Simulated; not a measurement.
# Hf2Cu: stress in a strained cell, part 2 of 2

Hf2Cu is deformed so: equal xx and yy strain of +2 %. What stress and forces result, by LAPW, PAW and all-electron datasets made for the crystal?

DFT PBEsol; a database cell (COD). «Crystal datasets» are all-electron PAW datasets made for this crystal.

### Step 5. All-electron PAW on datasets made for the crystal

Input file input.yaml:

```yaml
crystal:
  lattice:
    - [-1.616445, 1.616445, 5.56665]
    - [1.616445, -1.616445, 5.56665]
    - [1.616445, 1.616445, -5.56665]
  atoms:
    - { symbol: Hf, position: [0.34, 0.34, 0.0] }
    - { symbol: Hf, position: [0.66, 0.66, 0.0] }
    - { symbol: Cu, position: [0.0, 0.0, 0.0] }
kpoints:
  mp_grid: { grid: [16, 16, 16] }
scf:
  occupations: { method: fermi_dirac, width: 0.03 }
hamiltonian:
  xc: pbesol
  pseudopotentials: { kind: all_electron, datasets: crystal }
output:
  forces: true
  stress: true
  eigenvalues: true
  efg: { contact_densities: true }
```

Command:

```bash
dft run input.yaml --threads 1 --pin off --max-ram 4096MiB --backend cpu --events-out ev --progress --plain --runs-dir out
```

Log:

```text
basis.fft_grid_basis auto: the FFT boxes are laid along the combinations [[1, 0, 1], [0, 1, 1], [0, 0, 1]] of the cell's own vectors, 3.233, 3.233 and 6.018 Å long. The dense box has 24×24×40 points. Along the cell's own vectors, as sized, it would have 40×40×40, 2.78 times as many. Of the 16 symmetry operations that the crystal satisfies within crystal.symmetry.tolerance (time reversal apart; of a slab, those that keep its plane) the dense box along the cell's own vectors carries 16, and the one as laid loses 12 of those. basis.fft_grid_basis: typed keeps the cell's own vectors: state it where this run's energies or levels are differenced outside the engine with another run's, or held beside a run that keeps those vectors.
hamiltonian.pseudopotentials.datasets: crystal makes datasets for this crystal and solves the spheres of its atoms anew in each pass: cutoff 400.0 eV, the density's 1600.0 eV; for an error of 0.50 meV an atom under PBE, 1.5 meV for the cell; an energy difference from a run of another recipe may be off by several times the error for the cell, under r2SCAN by more, where some 0.1 meV an atom stays at smaller errors; Cu in spheres of 1.376 Å, 11 of its electrons in bands; Hf in spheres of 1.376 Å, 26 of its electrons in bands
band count auto-derived: 41 (N_el = 63.0; filled up to band 32; 38 by the electrons, moments and atoms)
Hf: output.efg is read without spin–orbit coupling, which moves field gradients at and beside such atoms by some per cent and up to a factor of two; PAW files take it under magnetization.noncollinear and magnetization.spin_orbit
Engine: dft
Pseudopotentials: kind: all_electron
Pseudopotential: Hf, paw, valence charge 26, recommended cutoff 400 eV (normal), Koelling and Harmon's equation, gaussian nucleus
Pseudopotential: Cu, paw, valence charge 11, recommended cutoff 400 eV (normal), Koelling and Harmon's equation, gaussian nucleus
Functional definition: PBEsol
  exchange = pbesol_x
  correlation = pbesol_c
Crystal: 3 atoms, lattice volume = 58.180 Å³
Basis set: ecut = 400 eV, 1071 PW (Γ), FFT grids on a1+a3, a2+a3, a3, exchange–correlation on 48×48×80 points (8 copies of the dense FFT grid, shifted against one another)
Bands: 41, of which v1, the nominal top of the filled ones, is band 32 counted from 1 (31 counted from 0)
Symmetry: 16 space group operations
Space group: I4/mmm (ITA 139), of the structure as read, at distance tolerance 3.9e-5 Å
k-points: 349 of 4096
Non-local potential: Hf, projectors of the file, l = 0: 2, l = 1: 2, l = 2: 1, l = 3: 2
Non-local potential: Cu, projectors of the file, l = 0: 1, l = 1: 1, l = 2: 2
PAW form: soft (Blöchl's): semilocal exchange-correlation on the pseudo side does not see the compensation charge
PAW one-centre angular grid: Hf, 590 points (default); XC on its mesh's 1825 points in the sphere
PAW one-centre angular grid: Cu, 590 points (default); XC on its mesh's 1925 points in the sphere
Initial density: superposition of atomic densities (neutral atoms: chi_scale 0, normalization atom)
Initial wavefunctions: pseudopotential atomic-orbital guess
Functional: x = pbesol(κ = 0.804, μ = 0.12345679012345678), c = pbesol(β = 0.046)
iter 1 solved again at ethr=6.80e-2 eV; its pass at ethr=1.00e-1 eV (dr2=4.28e1 eV) is discarded
SCF iter   1: F=—  HF=-865255.613150 eV  |F-HF|=—  |Δ(HF+E_count)|=         —  Δρ=2.28e-1  dr2=4.56e1  ethr=6.80e-2  ⟨swp⟩=2.0  Hψ=63064  notcnv=0
preconditioner: auto → Kerker (q_TF=auto, 2.765 Å⁻¹)  [metal: Δε(μ)=0.004 eV  Ē_g=16.193 eV  σ=0.030 eV  W_gap=0.03  n_scr=24 (ndim 8)  ℏωp=37.4 eV  f_vac=0.000  D(μ)=3.35/eV (n_scr^D=32)]
SCF iter   2: F=—  HF=-865263.540136 eV  |F-HF|=—  |Δ(HF+E_count)|=    7.93e0  Δρ=1.36e-1  dr2=1.31e1  ethr=6.80e-2  ⟨swp⟩=3.0  Hψ=32112  notcnv=0  defer=1
SCF iter   3: F=—  HF=-865253.494088 eV  |F-HF|=—  |Δ(HF+E_count)|=    1.00e1  Δρ=6.03e-2  dr2=2.86e0  ethr=2.09e-2  ⟨swp⟩=3.0  Hψ=31237  notcnv=0
SCF iter   4: F=—  HF=-865252.373998 eV  |F-HF|=—  |Δ(HF+E_count)|=    1.12e0  Δρ=4.34e-2  dr2=1.63e0  ethr=4.54e-3  ⟨swp⟩=3.2  Hψ=35026  notcnv=0
iter 5 solved again at ethr=1.12e-4 eV; its pass at ethr=2.59e-3 eV (dr2=7.06e-2 eV) is discarded
SCF iter   5: F=—  HF=-865252.111398 eV  |F-HF|=—  |Δ(HF+E_count)|=   2.63e-1  Δρ=6.89e-3  dr2=7.14e-2  ethr=1.12e-4  ⟨swp⟩=2.7  Hψ=62505  notcnv=0  defer=38
SCF iter   6: F=—  HF=-865252.112131 eV  |F-HF|=—  |Δ(HF+E_count)|=   7.33e-4  Δρ=5.57e-3  dr2=4.11e-2  ethr=1.12e-4  ⟨swp⟩=3.0  Hψ=29164  notcnv=0  defer=23
SCF iter   7: F=—  HF=-865252.115201 eV  |F-HF|=—  |Δ(HF+E_count)|=   3.07e-3  Δρ=8.22e-3  dr2=6.76e-2  ethr=6.53e-5  ⟨swp⟩=2.4  Hψ=27694  notcnv=0  defer=34
SCF iter   8: F=—  HF=-865252.104654 eV  |F-HF|=—  |Δ(HF+E_count)|=   1.05e-2  Δρ=2.52e-3  dr2=7.60e-3  ethr=6.53e-5  ⟨swp⟩=2.9  Hψ=29858  notcnv=0  defer=3
SCF iter   9: F=—  HF=-865252.105884 eV  |F-HF|=—  |Δ(HF+E_count)|=   1.23e-3  Δρ=1.38e-3  dr2=2.04e-3  ethr=1.21e-5  ⟨swp⟩=2.4  Hψ=25811  notcnv=0  defer=6
SCF iter  10: F=—  HF=-865252.105652 eV  |F-HF|=—  |Δ(HF+E_count)|=   2.32e-4  Δρ=7.52e-4  dr2=6.10e-4  ethr=3.24e-6  ⟨swp⟩=2.1  Hψ=30177  notcnv=0  defer=7
SCF iter  11: F=—  HF=-865252.105546 eV  |F-HF|=—  |Δ(HF+E_count)|=   1.06e-4  Δρ=7.06e-5  dr2=1.84e-6  ethr=9.69e-7  ⟨swp⟩=3.0  Hψ=27720  notcnv=0  defer=1
SCF iter  12: F=—  HF=-865252.105473 eV  |F-HF|=—  |Δ(HF+E_count)|=   7.23e-5  Δρ=3.44e-5  dr2=7.53e-7  ethr=2.92e-9  ⟨swp⟩=3.6  Hψ=29554  notcnv=0  defer=2
SCF iter  13: F=-865252.105473 eV  HF=-865252.105473 eV  |F-HF|=1.40e-8  |Δ(HF+E_count)|=   9.74e-8  Δρ=4.18e-6  dr2=1.16e-8  ethr=1.20e-9  ⟨swp⟩=3.0  Hψ=27299  notcnv=0  defer=2
SCF 1 converged in 13 iterations: F = -865252.105473 eV  dr2 = 1.16e-8
  Residual-converged pass: ⟨swp⟩=3.7  Hψ=28183  notcnv=0  max |occ|·‖R‖ = 6.4e-6 eV (tolerance 6.5e-6 eV)  dr2=1.23e-8  dr2_onsite=1.48e-8  max |Δocc| = 1.9e-8
SCF converged after 13 iterations
Free energy (F): -865252.105473 eV
Harris-Foulkes:  -865252.105473 eV  (|F-HF|=1.40e-8)
Internal energy: -865252.101024 eV  (E = F + TS)
E sigma→0 (E₀):  -865252.103249 eV
Entropy (-TS):   -0.004449 eV (-1.483 meV/atom)
Past the cutoff: the bands carry plane waves up to 1.75 times it, of which those up to 1.5 times it add -0.000362 eV an atom, each by itself; the spheres take 0.000263 eV an atom off the energy for waves past 1.75 times it
By the cutoff:   a pressure is off by up to 0.007 GPa (1.2 times the spheres' own share and the shells' term, over an atom's volume, and 0.004 GPa: a bound that held against runs at twice the plane waves)
Past the cutoffs: a stress includes 0.0002 GPa for waves and charges beyond them, in addition to the slope of what the spheres take
In the spheres:  the bands' charges fall short by 3.1e-6 e at most (sound up to 1e-3)
Fermi energy:    18.673031 eV
--- Per-component energies (eV) ---
  The terms above E_closure are by the made datasets' own strengths, without shells solved beside the bands.
--- Forces (eV/Å), atoms counted from 1 ---
  atom   1  Hf    -0.00000000     0.00000000     0.57181025
  atom   2  Hf    -0.00000000     0.00000000    -0.57181025
  atom   3  Cu    -0.00000000     0.00000000     0.00000000
  max |Σ_I F_I| component: 1.11e-16 eV/Å
--- Stress (GPa, compression-positive) ---
       -8.107652      -0.000000       0.000000
       -0.000000      -8.107652       0.000000
       -0.000000      -0.000000      -6.051569
  P = ⅓ Tr σ = -7.4223 GPa (-74.223 kbar)
--- PAW observables at the nuclei: V_zz in 10²¹ V/m², potentials from the cell's mean, atoms counted from 1 ---
  atom   1  Hf V_zz =    +1.974080   η = 0.0000   by run symmetry: allowed
            electrostatic potential = -14179.365963 V   contact ρ = 7515627.547101 e/Å³
  atom   2  Hf V_zz =    +1.974080   η = 0.0000   by run symmetry: allowed
            electrostatic potential = -14179.365963 V   contact ρ = 7515627.547101 e/Å³
  atom   3  Cu V_zz =    -4.235424   η = 0.0000   by run symmetry: allowed
            electrostatic potential = -3761.757713 V   contact ρ = 147337.456350 e/Å³
--- Band table (eV; the first three rows and the last of 349) ---
  k-point 0: bands = ["-43.2411", "-43.1706", "-12.1492", "-11.8168", "-11.8168", "-11.6239", "-11.5726", "-11.5726", "6.7874", "6.7975", "6.7979", "6.7979", "6.8115", "6.8179", "6.8179", "6.8190", "6.8369", "6.8405", "6.8405", "6.8521", "6.8521", "6.8576", "10.9279", "14.9375", "15.0250", "15.0443", "15.6452", "15.6452", "15.7680", "16.9271", "17.6847", "19.5227", "20.8197", "20.8197", "21.7230", "21.8887", "21.8887"]
  k-point 1: bands = ["-43.2386", "-43.1707", "-12.1450", "-11.8377", "-11.8316", "-11.6093", "-11.5911", "-11.5822", "6.7890", "6.7958", "6.7986", "6.7987", "6.8135", "6.8171", "6.8176", "6.8185", "6.8376", "6.8397", "6.8404", "6.8505", "6.8509", "6.8573", "11.0850", "14.9840", "15.0456", "15.1316", "15.6172", "15.7031", "15.7458", "17.0304", "17.6214", "19.5005", "20.5252", "20.7524", "21.0035", "21.9147", "21.9982"]
  k-point 2: bands = ["-43.2315", "-43.1710", "-12.1344", "-11.8803", "-11.8736", "-11.6416", "-11.6095", "-11.5847", "6.7935", "6.7944", "6.7991", "6.8006", "6.8148", "6.8169", "6.8170", "6.8176", "6.8388", "6.8393", "6.8400", "6.8464", "6.8480", "6.8559", "11.5405", "15.1082", "15.1107", "15.2740", "15.5526", "15.6762", "15.9692", "17.2981", "17.4417", "19.4157", "20.0867", "20.4107", "20.6017", "21.5485", "22.0142"]
  k-point 348: bands = ["-43.2390", "-43.1726", "-12.0790", "-11.8216", "-11.8216", "-11.7001", "-11.5675", "-11.5675", "6.7840", "6.7991", "6.7991", "6.7994", "6.8119", "6.8175", "6.8175", "6.8206", "6.8362", "6.8362", "6.8408", "6.8556", "6.8559", "6.8559", "12.3668", "12.6875", "14.8030", "14.8812", "15.6441", "15.6441", "15.7728", "17.2611", "17.7756", "19.3861", "20.0366", "20.0366", "22.4147", "22.4645", "23.9254"]
```

It took 3 min on 1 thread of AMD EPYC 7R43 (Zen 3), shared host; peak memory 2.4 GiB.

In short: pressure -7.42 GPa; no gap; largest force 0.572 eV/Å; Vzz Hf1 1.97 (η = 0.00), Cu3 -4.24 (η = 0.00) (10²¹ V/m²).

### Step 6. Side by side

Stress (GPa, compression positive):

| method | xx | yy | zz | yz | xz | xy |
| --- | --- | --- | --- | --- | --- | --- |
| LAPW | -8.11 | -8.11 | -6.05 | 0.00 | 0.00 | 0.00 |
| PAW | -8.13 | -8.13 | -6.07 | 0.00 | 0.00 | 0.00 |
| crystal datasets | -8.11 | -8.11 | -6.05 | 0.00 | 0.00 | 0.00 |

Forces (eV/Å):

| atom | LAPW x | LAPW y | LAPW z | PAW x | PAW y | PAW z | crystal datasets x | crystal datasets y | crystal datasets z |
| --- | --- | --- | --- | --- | --- | --- | --- | --- | --- |
| Hf1 | 0.000 | 0.000 | 0.572 | 0.000 | 0.000 | 0.571 | 0.000 | 0.000 | 0.572 |
| Hf2 | 0.000 | 0.000 | -0.572 | 0.000 | 0.000 | -0.571 | 0.000 | 0.000 | -0.572 |
| Cu3 | 0.000 | 0.000 | 0.000 | 0.000 | 0.000 | 0.000 | 0.000 | 0.000 | 0.000 |

| method | pressure (GPa) | largest force (eV/Å) | Vzz Hf1 (10²¹ V/m²) | Vzz Cu3 (10²¹ V/m²) | SCF cycles, by the record's count |
| --- | --- | --- | --- | --- | --- |
| LAPW | -7.42 | 0.572 | – | – | 14 |
| PAW | -7.44 | 0.571 | 1.95 | -4.14 | 8 |
| crystal datasets | -7.42 | 0.572 | 1.97 | -4.24 | 13 |

### Step 7. Outcome

What follows sums up all 2 parts.

```
                                 quantity                                              value
                                 pressure  LAPW -7.42, PAW -7.44, crystal datasets -7.42 GPa
largest shear or deviatoric stress (LAPW)                                           1.37 GPa
```

In words: The largest part of the stress beyond the pressure is 1.37 GPa in size, in the zz component; the atoms are carried along and not relaxed. No run of the undeformed cell stands beside it, so pressure and stress hold what the given cell had before the change, as far as its symmetry allows. PAW: stress within 0.03 GPa of LAPW, forces within 1 meV/Å. Crystal datasets: stress within 0.01 GPa of LAPW, forces within 1 meV/Å. Spin-orbit coupling is left out, though the cell holds Hf; in elements this heavy it can shift bands and gaps by tenths of an eV.
